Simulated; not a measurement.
# BCl₃H₂Si: a spread of methods and bases

Aim: run BCl₃H₂Si under a spread of inputs, and see what each costs and gives.

Method: the settings change from run to run; program: unnamed code, Gaussian basis.

## (1) The relaxed structure

The structure was relaxed beforehand with PBE0-D4 in a triple-zeta def2 set.

SMILES `B[Si](Cl)(Cl)Cl`, 7 atoms, charge 0, spin multiplicity 1.

Atoms are counted from 1 here; the program's logs count them from 0.

Bond lengths: B1–Si2 1.997 Å, B1–H6 1.192 Å, B1–H7 1.192 Å, Si2–Cl3 2.041 Å, Si2–Cl4 2.050 Å, Si2–Cl5 2.041 Å. Angles: Si2–B1–H6 119.9°, Si2–B1–H7 119.9°, H6–B1–H7 120.1°, B1–Si2–Cl3 114.0°, B1–Si2–Cl4 103.4°, B1–Si2–Cl5 114.0°, Cl3–Si2–Cl4 108.8°, Cl3–Si2–Cl5 107.5°, Cl4–Si2–Cl5 108.8°.

## (2) RPA/6-31++G**

Options: a point charge of -1.00 e beside it, the search for lower states set to off.

The input, in.yaml:

```yaml
crystal:
  periodic: [false, false, false]
  atoms:
    - {symbol: B, position_ang: [0.273032, 0.172559, 1.230256]}
    - {symbol: Si, position_ang: [-0.137714, -0.042574, -0.712587]}
    - {symbol: Cl, position_ang: [-1.885444, 0.836324, -1.294356]}
    - {symbol: Cl, position_ang: [-0.310347, -2.072392, -0.941412]}
    - {symbol: Cl, position_ang: [1.333886, 0.636899, -1.952827]}
    - {symbol: H, position_ang: [-0.616200, 0.263322, 2.019193]}
    - {symbol: H, position_ang: [1.403986, 0.137863, 1.605933]}
basis:
  gaussian: {orbitals: "6-31++G**", point_charges: [{charge: -1.00, position_ang: [4.409, 0.103, -0.034]}]}
hamiltonian: {xc: {name: r2SCAN}}
correlation: {method: rpa}
scf: {lower_state_search: off}
```

Run with:

```bash
> dft run in.yaml --threads 4 --pin off --events-out ev --progress --plain --max-ram 10444MiB
```

What it wrote:

```text
Functional definition: r2SCAN
  name "r2SCAN"
  cite "Furness, Kaplan, Ning, Perdew & Sun, J. Phys. Chem. Lett. 11, 8208 (2020) doi:10.1021/acs.jpclett.0c02405"
  cite "Furness, Kaplan, Ning, Perdew & Sun, J. Phys. Chem. Lett. 11, 9248 (2020) doi:10.1021/acs.jpclett.0c03077"
  parent r2scan
  parameter k0 = 0.174
  parameter k1 = 0.065
  parameter a1 = 4.9479
  exchange = r2scan_x(k0 = k0, k1 = k1, a1 = a1)
  correlation = r2scan_c
these checks for a lower state are left out or cut short: stability, starts, cluster_reference, orbital_swaps, neighbouring_geometries, increment
1049 factors; integrals over basis functions are off by at most 1.2e-3 eV
mean field evaluation 1: about -46150.3854 eV, gradient 2.4e1 eV
mean field evaluation 2: about -46150.3810 eV, gradient 2.4e1 eV
mean field evaluation 4: about -46152.3667 eV, gradient 4.2e0 eV
mean field evaluation 8: about -46152.4161 eV, gradient 4.8e-2 eV
mean field evaluation 16: about -46152.4161 eV, gradient 1.1e-5 eV
mean field -46152.41606393 eV, -1696.0700071182 hartree, gradient 1.3e-6 eV, S^2 0.000000; 0 other end points of the search recorded, 0 dependent functions left out
21 core orbitals not correlated: weight in the atoms' cores, before any rotation towards them, 1.000 or more for the frozen orbitals, at most 0.000 for the correlated occupied ones
reference -46077.63474366 eV, -1693.3218442869 hartree; 15, 15 occupied and 87, 87 virtual orbitals, 1049 factors
Total energy: -46101.80057086 eV, -1694.2099220562 hartree
Checks for a lower state left out: stability, starts, cluster_reference, orbital_swaps, neighbouring_geometries, increment
```

Wall time 2 s (4 threads of Arm Neoverse V2, shared host).

## (3) PBE-QIDH/aug-cc-pVTZ

Set apart from the defaults: charge +1, multiplicity 2, atoms shaken by 0.08 Å, density fitting with cc-pVTZ-jkfit, relativity set to scalar.

The input, in.yaml:

```yaml
crystal:
  periodic: [false, false, false]
  atoms:
    - {symbol: B, position_ang: [0.343273, 0.120093, 1.303454]}
    - {symbol: Si, position_ang: [-0.126390, -0.170833, -0.765306]}
    - {symbol: Cl, position_ang: [-1.963747, 0.888831, -1.183012]}
    - {symbol: Cl, position_ang: [-0.304734, -2.021449, -0.832656]}
    - {symbol: Cl, position_ang: [1.339950, 0.773267, -2.019503]}
    - {symbol: H, position_ang: [-0.610060, 0.241823, 1.923859]}
    - {symbol: H, position_ang: [1.436388, 0.040044, 1.683629]}
basis:
  gaussian: {orbitals: aug-cc-pVTZ, fitting: {mean_field: cc-pVTZ-jkfit}}
total_charge: 1
magnetization: {spin_polarized: true, initial_magnetization: 1}
hamiltonian: {xc: {name: PBE-QIDH}, pseudopotentials: {relativity: scalar}}
output: {forces: true}
```

Same command.

What it wrote, cut to the lines that bear on the results:

```text
Functional definition: PBE-QIDH
  name "PBE-QIDH"
  cite "Brémond, Sancho-García, Pérez-Jiménez & Adamo, J. Chem. Phys. 141, 031101 (2014) doi:10.1063/1.4890314"
  cite "Perdew, Burke & Ernzerhof, Phys. Rev. Lett. 77, 3865 (1996) doi:10.1103/PhysRevLett.77.3865"
[...]
623 factors; integrals over basis functions are off by at most 7.1e-1 eV
[...]
mean field -46231.69773946 eV, -1698.9835549551 hartree, gradient 5.4e-6 eV, S^2 0.763277; 0 other end points of the search recorded, 0 dependent functions left out
21 core orbitals not correlated: weight in the atoms' cores, before any rotation towards them, 1.000 or more for the frozen orbitals, at most 0.000 for the correlated occupied ones
reference -46231.69775711 eV, -1698.9835556035 hartree; 15, 14 occupied and 256, 257 virtual orbitals, 623 factors
second order -23.68754677 eV of doubles, -0.00000000 eV of singles
[...]
Total energy: -46239.59360603 eV, -1699.2737226994 hartree
Relativity: scalar
Atom 0 at     0.343273     0.120093     1.303454 Å, force     0.641422     0.092631     0.938534 eV/Å
Atom 1 at    -0.126390    -0.170833    -0.765306 Å, force    -0.715304     6.074876    -3.467719 eV/Å
Atom 2 at    -1.963747     0.888831    -1.183012 Å, force     2.217651    -1.238641     0.897318 eV/Å
Atom 3 at    -0.304734    -2.021449    -0.832656 Å, force    -0.131678    -3.744149     0.168750 eV/Å
Atom 4 at     1.339950     0.773267    -2.019503 Å, force    -1.486941    -1.220039     1.865822 eV/Å
Atom 5 at    -0.610060     0.241823     1.923859 Å, force    -1.264403     0.118607     0.089908 eV/Å
Atom 6 at     1.436388     0.040044     1.683629 Å, force     0.739253    -0.083285    -0.492613 eV/Å
Dipole moment:     0.269220    -0.194782     0.974878 e Å
```

Wall time 25 s (4 threads of Arm Neoverse V2, shared host); peak memory 1.2 GiB.

Largest force 7.031 eV/Å, ⟨S²⟩ 0.763.

## (4) B97/6-31G

Set apart from the defaults: multiplicity 3, restricted open-shell orbitals, a grid of angular degree 23.

The input, in.yaml:

```yaml
crystal:
  periodic: [false, false, false]
  atoms:
    - {symbol: B, position_ang: [0.273032, 0.172559, 1.230256]}
    - {symbol: Si, position_ang: [-0.137714, -0.042574, -0.712587]}
    - {symbol: Cl, position_ang: [-1.885444, 0.836324, -1.294356]}
    - {symbol: Cl, position_ang: [-0.310347, -2.072392, -0.941412]}
    - {symbol: Cl, position_ang: [1.333886, 0.636899, -1.952827]}
    - {symbol: H, position_ang: [-0.616200, 0.263322, 2.019193]}
    - {symbol: H, position_ang: [1.403986, 0.137863, 1.605933]}
basis:
  gaussian: {orbitals: 6-31G, final_grid: {core_spheres: 8, valence_spheres: 7, degree: 23}}
magnetization: {spin_polarized: false, initial_magnetization: 2}
hamiltonian: {xc: {name: B97}}
```

The command is unchanged.

What it wrote, cut to the lines that bear on the results:

```text
Functional definition: B97
  name "B97"
  cite "Becke, J. Chem. Phys. 107, 8554 (1997) doi:10.1063/1.475007"
[...]
      + integral(e_c_pw_opposite_spin*poly(b97_u_opposite, cos0, cos1, cos2))
750 factors; integrals over basis functions are off by at most 2.4e-4 eV
[...]
mean field -46142.40155066 eV, -1695.7019805435 hartree, gradient 6.4e-6 eV, S^2 2.000000; 2 other end points of the search recorded, 0 dependent functions left out
reference -46142.40157296 eV, -1695.7019813630 hartree; 37, 35 occupied and 28, 30 virtual orbitals, 750 factors
Total energy: -46142.40157296 eV, -1695.7019813630 hartree
```

Wall time 1.1 s (4 threads of Arm Neoverse V2, shared host).

## (5) PBE-QIDH/6-31G*

Options: coordinates scaled by 1.25, the search for lower states set to full.

The input, in.yaml:

```yaml
crystal:
  periodic: [false, false, false]
  atoms:
    - {symbol: B, position_ang: [0.341290, 0.215698, 1.537820]}
    - {symbol: Si, position_ang: [-0.172143, -0.053218, -0.890733]}
    - {symbol: Cl, position_ang: [-2.356806, 1.045405, -1.617946]}
    - {symbol: Cl, position_ang: [-0.387933, -2.590490, -1.176765]}
    - {symbol: Cl, position_ang: [1.667358, 0.796123, -2.441034]}
    - {symbol: H, position_ang: [-0.770250, 0.329153, 2.523992]}
    - {symbol: H, position_ang: [1.754983, 0.172329, 2.007417]}
basis:
  gaussian: {orbitals: "6-31G*"}
hamiltonian: {xc: {name: PBE-QIDH}}
scf: {lower_state_search: full}
```

The command is unchanged.

What it wrote, cut to the lines that bear on the results:

```text
Functional definition: PBE-QIDH
  name "PBE-QIDH"
  cite "Brémond, Sancho-García, Pérez-Jiménez & Adamo, J. Chem. Phys. 141, 031101 (2014) doi:10.1063/1.4890314"
  cite "Perdew, Burke & Ernzerhof, Phys. Rev. Lett. 77, 3865 (1996) doi:10.1103/PhysRevLett.77.3865"
[...]
860 factors; integrals over basis functions are off by at most 1.1e-3 eV
[...]
mean field -46115.05412922 eV, -1694.6969813424 hartree, gradient 2.7e-6 eV, S^2 0.000000; 0 other end points of the search recorded, 0 dependent functions left out
21 core orbitals not correlated: weight in the atoms' cores, before any rotation towards them, 1.000 or more for the frozen orbitals, at most 0.000 for the correlated occupied ones
reference -46115.05414068 eV, -1694.6969817635 hartree; 15, 15 occupied and 59, 59 virtual orbitals, 860 factors
second order -17.13989981 eV of doubles, -0.00000000 eV of singles
Total energy: -46120.76744061 eV, -1694.9069416635 hartree
```

It took 1.2 s on 4 threads of Arm Neoverse V2, shared host.

## (6) B3LYP/def2-TZVPD

Set apart from the defaults: the search for lower states set to light.

The input, in.yaml:

```yaml
crystal:
  periodic: [false, false, false]
  atoms:
    - {symbol: B, position_ang: [0.273032, 0.172559, 1.230256]}
    - {symbol: Si, position_ang: [-0.137714, -0.042574, -0.712587]}
    - {symbol: Cl, position_ang: [-1.885444, 0.836324, -1.294356]}
    - {symbol: Cl, position_ang: [-0.310347, -2.072392, -0.941412]}
    - {symbol: Cl, position_ang: [1.333886, 0.636899, -1.952827]}
    - {symbol: H, position_ang: [-0.616200, 0.263322, 2.019193]}
    - {symbol: H, position_ang: [1.403986, 0.137863, 1.605933]}
basis:
  gaussian: {orbitals: def2-TZVPD}
hamiltonian: {xc: {name: B3LYP}}
scf: {lower_state_search: light}
```

Same command.

What it wrote, cut to the lines that bear on the results:

```text
Functional definition: B3LYP
  name "B3LYP"
  cite "Stephens, Devlin, Chabalowski & Frisch, J. Phys. Chem. 98, 11623 (1994) doi:10.1021/j100096a001"
  cite "Becke, Phys. Rev. A 38, 3098 (1988) doi:10.1103/PhysRevA.38.3098"
  cite "Lee, Yang & Parr, Phys. Rev. B 37, 785 (1988) doi:10.1103/PhysRevB.37.785"
  cite "Vosko, Wilk & Nusair, Can. J. Phys. 58, 1200 (1980) doi:10.1139/p80-159"
[...]
1444 factors; their error is unknown
[...]
mean field -46161.24530897 eV, -1696.3944758887 hartree, gradient 2.6e-5 eV, S^2 0.000000; 0 other end points of the search recorded, 0 dependent functions left out
reference -46161.24563877 eV, -1696.3944880088 hartree; 36, 36 occupied and 200, 200 virtual orbitals, 1444 factors
Total energy: -46161.24563877 eV, -1696.3944880088 hartree
```

It took 3.1 s on 4 threads of Arm Neoverse V2, shared host; peak memory 0.57 GiB.

## (7) wB97M-V/def2-SVPD

This run has the search for lower states set to light.

Changes to in.yaml since step 6:

```diff
@@ -11,4 +11,5 @@
 basis:
-  gaussian: {orbitals: def2-TZVPD}
-hamiltonian: {xc: {name: B3LYP}}
+  gaussian: {orbitals: def2-SVPD}
+hamiltonian: {xc: {name: wB97M-V}}
 scf: {lower_state_search: light}
+output: {forces: true}
```

Launched as before.

What it wrote, cut to the lines that bear on the results:

```text
Functional definition: wB97M-V
  name "wB97M-V"
  cite "Mardirossian & Head-Gordon, J. Chem. Phys. 144, 214110 (2016) doi:10.1063/1.4952647"
  cite "Becke, J. Chem. Phys. 107, 8554 (1997) doi:10.1063/1.475007"
  cite "Vydrov & Van Voorhis, J. Chem. Phys. 133, 244103 (2010) doi:10.1063/1.3521275"
  # Of w^i u^j: cxij and so on, Table III.
[...]
  gx(w, u) = 1 - cx + cx01*u + cx10*w
  gss(w, u) = css00 + css04*u^4 + css10*w + css20*w^2 + css43*w^4*u^3
  gos(w, u) = cos00 + cos10*w + (cos20 + cos21*u)*w^2 + (cos60 + cos61*u)*w^6
[...]
      + integral(e_c_pw_mod_opposite_spin*gos(b97_w_opposite, b97_u_opposite)) + vv10(b, c)
1324 factors; integrals over basis functions are off by at most 9.2e-4 eV
493 factors; integrals over basis functions are off by at most 2.5e-5 eV
[...]
mean field -46140.97601943 eV, -1695.6495932372 hartree, gradient 3.9e-5 eV, S^2 0.000000; 0 other end points of the search recorded, 0 dependent functions left out
[...]
reference -46140.97607973 eV, -1695.6495954533 hartree; 36, 36 occupied and 105, 105 virtual orbitals, 1324 factors
Total energy: -46140.97607973 eV, -1695.6495954533 hartree
Atom 0 at     0.273032     0.172559     1.230256 Å, force    -0.009987     0.009598    -0.051871 eV/Å
Atom 1 at    -0.137714    -0.042574    -0.712587 Å, force     0.121211     0.100269     0.562686 eV/Å
Atom 2 at    -1.885444     0.836324    -1.294356 Å, force    -0.410630     0.191395    -0.160697 eV/Å
Atom 3 at    -0.310347    -2.072392    -0.941412 Å, force    -0.048379    -0.454417    -0.099393 eV/Å
Atom 4 at     1.333886     0.636899    -1.952827 Å, force     0.334525     0.145072    -0.313091 eV/Å
Atom 5 at    -0.616200     0.263322     2.019193 Å, force    -0.091450     0.010130     0.051229 eV/Å
Atom 6 at     1.403986     0.137863     1.605933 Å, force     0.104710    -0.002047     0.011136 eV/Å
Dipole moment:     0.070962     0.082241     0.321921 e Å
```

It took 6.5 s on 4 threads of Arm Neoverse V2, shared host; peak memory 0.56 GiB.

Largest force 0.584 eV/Å, dipole 1.63 D.

## (8) RPBE/def2-TZVPP

Options: multiplicity 3, restricted open-shell orbitals, a grid of angular degree 23, D3(BJ) dispersion, high accuracy.

Changes to in.yaml since step 7:

```diff
@@ -11,5 +11,5 @@
 basis:
-  gaussian: {orbitals: def2-SVPD}
-hamiltonian: {xc: {name: wB97M-V}}
-scf: {lower_state_search: light}
-output: {forces: true}
+  gaussian: {orbitals: def2-TZVPP, final_grid: {core_spheres: 8, valence_spheres: 7, degree: 23}}
+magnetization: {spin_polarized: false, initial_magnetization: 2}
+hamiltonian: {xc: {name: RPBE}, dispersion: d3bj}
+accuracy: high
```

The command is unchanged.

What it wrote, cut to the lines that bear on the results:

```text
Functional definition: RPBE
  name "RPBE"
  cite "Hammer, Hansen & Nørskov, Phys. Rev. B 59, 7413 (1999) doi:10.1103/PhysRevB.59.7413"
  cite "Perdew, Burke & Ernzerhof, Phys. Rev. Lett. 77, 3865 (1996) doi:10.1103/PhysRevLett.77.3865"
[...]
3598 factors; integrals over basis functions are off by at most 2.8e-8 eV
[...]
mean field -46151.82798325 eV, -1696.0483955518 hartree, gradient 2.2e-8 eV, S^2 2.000000; 5 other end points of the search recorded, 0 dependent functions left out
reference -46151.82798605 eV, -1696.0483956549 hartree; 37, 35 occupied and 190, 192 virtual orbitals, 3598 factors
Total energy: -46153.40445418 eV, -1696.1063297901 hartree
```

Run time: 13 s. Hardware: 4 threads of Arm Neoverse V2, shared host; peak memory 1.3 GiB.

## (9) B3LYP/aug-pcseg-2

Set apart from the defaults: high accuracy.

Changes to in.yaml since step 8:

```diff
@@ -11,5 +11,5 @@
 basis:
-  gaussian: {orbitals: def2-TZVPP, final_grid: {core_spheres: 8, valence_spheres: 7, degree: 23}}
-magnetization: {spin_polarized: false, initial_magnetization: 2}
-hamiltonian: {xc: {name: RPBE}, dispersion: d3bj}
+  gaussian: {orbitals: aug-pcseg-2}
+hamiltonian: {xc: {name: B3LYP}}
 accuracy: high
+output: {forces: true}
```

Same command.

What it wrote, cut to the lines that bear on the results:

```text
Functional definition: B3LYP
  name "B3LYP"
  cite "Stephens, Devlin, Chabalowski & Frisch, J. Phys. Chem. 98, 11623 (1994) doi:10.1021/j100096a001"
  cite "Becke, Phys. Rev. A 38, 3098 (1988) doi:10.1103/PhysRevA.38.3098"
  cite "Lee, Yang & Parr, Phys. Rev. B 37, 785 (1988) doi:10.1103/PhysRevB.37.785"
  cite "Vosko, Wilk & Nusair, Can. J. Phys. 58, 1200 (1980) doi:10.1139/p80-159"
[...]
4515 factors; integrals over basis functions are off by at most 3.5e-9 eV
[...]
mean field -46162.25586992 eV, -1696.4316133186 hartree, gradient 4.6e-8 eV, S^2 0.000000; 0 other end points of the search recorded, 0 dependent functions left out
[...]
reference -46162.25591680 eV, -1696.4316150416 hartree; 36, 36 occupied and 256, 256 virtual orbitals, 4515 factors
Total energy: -46162.25591680 eV, -1696.4316150416 hartree
Atom 0 at     0.273032     0.172559     1.230256 Å, force     0.037321     0.014644     0.177818 eV/Å
Atom 1 at    -0.137714    -0.042574    -0.712587 Å, force     0.051223     0.056965     0.233720 eV/Å
Atom 2 at    -1.885444     0.836324    -1.294356 Å, force    -0.272705     0.142101    -0.079348 eV/Å
Atom 3 at    -0.310347    -2.072392    -0.941412 Å, force    -0.027577    -0.326950    -0.036327 eV/Å
Atom 4 at     1.333886     0.636899    -1.952827 Å, force     0.234639     0.110512    -0.183100 eV/Å
Atom 5 at    -0.616200     0.263322     2.019193 Å, force     0.107035    -0.005997    -0.080639 eV/Å
Atom 6 at     1.403986     0.137863     1.605933 Å, force    -0.129937     0.008725    -0.032124 eV/Å
Dipole moment:     0.063872     0.071110     0.290627 e Å
```

It took 28 s on 4 threads of Arm Neoverse V2, shared host; peak memory 2.7 GiB.

Largest force 0.330 eV/Å, dipole 1.47 D.

## (10) PBE0-DH/6-31++G**

Set apart from the defaults: atoms shaken by 0.03 Å.

The input, in.yaml:

```yaml
crystal:
  periodic: [false, false, false]
  atoms:
    - {symbol: B, position_ang: [0.260676, 0.174577, 1.271503]}
    - {symbol: Si, position_ang: [-0.183436, -0.043741, -0.689022]}
    - {symbol: Cl, position_ang: [-1.860119, 0.824658, -1.281185]}
    - {symbol: Cl, position_ang: [-0.341690, -2.066098, -0.958248]}
    - {symbol: Cl, position_ang: [1.314521, 0.660812, -1.931484]}
    - {symbol: H, position_ang: [-0.652651, 0.279965, 1.994969]}
    - {symbol: H, position_ang: [1.376419, 0.118009, 1.538394]}
basis:
  gaussian: {orbitals: "6-31++G**"}
hamiltonian: {xc: {name: PBE0-DH}}
output: {forces: true}
```

Launched as before.

What it wrote, cut to the lines that bear on the results:

```text
Functional definition: PBE0-DH
  name "PBE0-DH"
  cite "Brémond & Adamo, J. Chem. Phys. 135, 024106 (2011) doi:10.1063/1.3604569"
  cite "Perdew, Burke & Ernzerhof, Phys. Rev. Lett. 77, 3865 (1996) doi:10.1103/PhysRevLett.77.3865"
[...]
1049 factors; integrals over basis functions are off by at most 1.1e-3 eV
[...]
mean field -46134.10883233 eV, -1695.3972287662 hartree, gradient 3.4e-6 eV, S^2 0.000000; 0 other end points of the search recorded, 0 dependent functions left out
21 core orbitals not correlated: weight in the atoms' cores, before any rotation towards them, 1.000 or more for the frozen orbitals, at most 0.000 for the correlated occupied ones
reference -46134.10888008 eV, -1695.3972305208 hartree; 15, 15 occupied and 87, 87 virtual orbitals, 1049 factors
second order -18.64349636 eV of doubles, -0.00000000 eV of singles
[...]
Total energy: -46136.43931712 eV, -1695.4828725026 hartree
Atom 0 at     0.260676     0.174577     1.271503 Å, force    -0.857740    -0.041095    -1.318272 eV/Å
Atom 1 at    -0.183436    -0.043741    -0.689022 Å, force     1.485269    -0.309463     0.291275 eV/Å
Atom 2 at    -1.860119     0.824658    -1.281185 Å, force    -1.245545     0.609570    -0.364089 eV/Å
Atom 3 at    -0.341690    -2.066098    -0.958248 Å, force    -0.007285    -0.153952    -0.017080 eV/Å
Atom 4 at     1.314521     0.660812    -1.931484 Å, force    -0.194162    -0.140295     0.234681 eV/Å
Atom 5 at    -0.652651     0.279965     1.994969 Å, force    -0.138780     0.054087     0.566093 eV/Å
Atom 6 at     1.376419     0.118009     1.538394 Å, force     0.958244    -0.018851     0.607392 eV/Å
Dipole moment:    -0.002981     0.109049     0.426957 e Å
```

Wall time 4.2 s (4 threads of Arm Neoverse V2, shared host).

Largest force 1.573 eV/Å, dipole 2.12 D.

## (11) The runs in one table

```
               level  charge  multiplicity               geometry  functions  energy (eV)   time
       RPA/6-31++G**       0             1  relaxed, point charge        123   -46101.801    2 s
PBE-QIDH/aug-cc-pVTZ       1             2                 shaken        292   -46239.594   25 s
           B97/6-31G       0             3                relaxed         65   -46142.402  1.1 s
     PBE-QIDH/6-31G*       0             1                 scaled         95   -46120.767  1.2 s
    B3LYP/def2-TZVPD       0             1                relaxed        236   -46161.246  3.1 s
   wB97M-V/def2-SVPD       0             1                relaxed        141   -46140.976  6.5 s
     RPBE/def2-TZVPP       0             3                relaxed        227   -46153.404   13 s
   B3LYP/aug-pcseg-2       0             1                relaxed        292   -46162.256   28 s
   PBE0-DH/6-31++G**       0             1                 shaken        123   -46136.439  4.2 s
```

## (12) Results

```
                                         quantity                    value
                                             runs                        9
                                         quickest         B97/6-31G, 1.1 s
                                          slowest  B3LYP/aug-pcseg-2, 28 s
spread of total energies, same state and geometry                  21.3 eV
                  dipole, same state and geometry           1.47 to 1.63 D
```

Run time spans a factor of 25, from B97/6-31G to B3LYP/aug-pcseg-2. The jobs differ in tasks and options as well as level. The totals spread over 21 eV; they can't be compared across methods or bases. At the PBE0-D4/def2-TZVP geometry and in the same state, runs without warnings or point charges leave forces up to 0.58 eV/Å (wB97M-V/def2-SVPD), against 1.6 eV/Å where the atoms were moved.
